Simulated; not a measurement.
The system is HgI3.

```
CELL_PARAMETERS angstrom
-2.25753 2.25753 8.46528
2.25753 -2.25753 8.46528
2.25753 2.25753 -8.46528
ATOMIC_POSITIONS crystal
Hg 0.00000 0.00000 0.00000
I 0.50000 0.50000 0.00000
I 0.25000 0.75000 0.50000
I 0.75000 0.25000 0.50000
```

The cell comes from a database or a generator and needn't be the stable form of this composition.

* Program: an electronic-structure code
* Task: single point
* Functional: PBE
* Potentials or basis: built-in PAW
* Cutoff: 420 eV (not typed: the program's choice for these potentials)
* k mesh: 8 × 8 × 8
* Occupations: fermi-dirac, width 0.05 eV
* Spin: no spin polarisation

On this cell: pressure 0.0 GPa; largest force under 0.003 eV/Å; band gap on the k mesh none (metal or under the smearing width).

The same run follows on a disturbed copy (atoms moved at random, drawn with an rms of 0.05 Å):

```
CELL_PARAMETERS angstrom
-2.25753 2.25753 8.46528
2.25753 -2.25753 8.46528
2.25753 2.25753 -8.46528
ATOMIC_POSITIONS crystal
Hg 0.99948 0.99767 0.00100
I 0.50528 0.49685 0.00172
I 0.26075 0.74704 0.50826
I 0.74939 0.25253 0.49879
```

Question: What does the disturbed cell give?

Answer: The energy (extrapolated to zero smearing) moves by +2.9 meV/atom; pressure 0.0 GPa; largest force 0.346 eV/Å; band gap on the k mesh none (metal or under the smearing width).

Forces in eV/Å, atoms in the order of the input:
```
Hg  -0.019  0.023  0.020
I    0.019 -0.024 -0.020
I    0.093 -0.331  0.032
I   -0.093  0.331 -0.031
```

Stress tensor (GPa, compression positive):
```
-0.02 -0.01  0.00
-0.01 -0.05  0.01
 0.00  0.01  0.13
```

Caveats: an odd number of electrons without spin polarisation forces a metal; a magnetic or distorted state may lie lower.

Time and hardware: of two timed runs behind this (PBE single point; inputs of 4 atoms), the shorter took 11 s of wall time and the longer 91 s, on 2 threads of Intel Xeon at 2.6 GHz (Ice Lake). Launch command: `dft run input.yaml --threads 2 --pin off --max-ram 5120MiB --backend cpu --events-out ev --progress --plain --runs-dir out`. The hosts were shared, and the program was a development build.
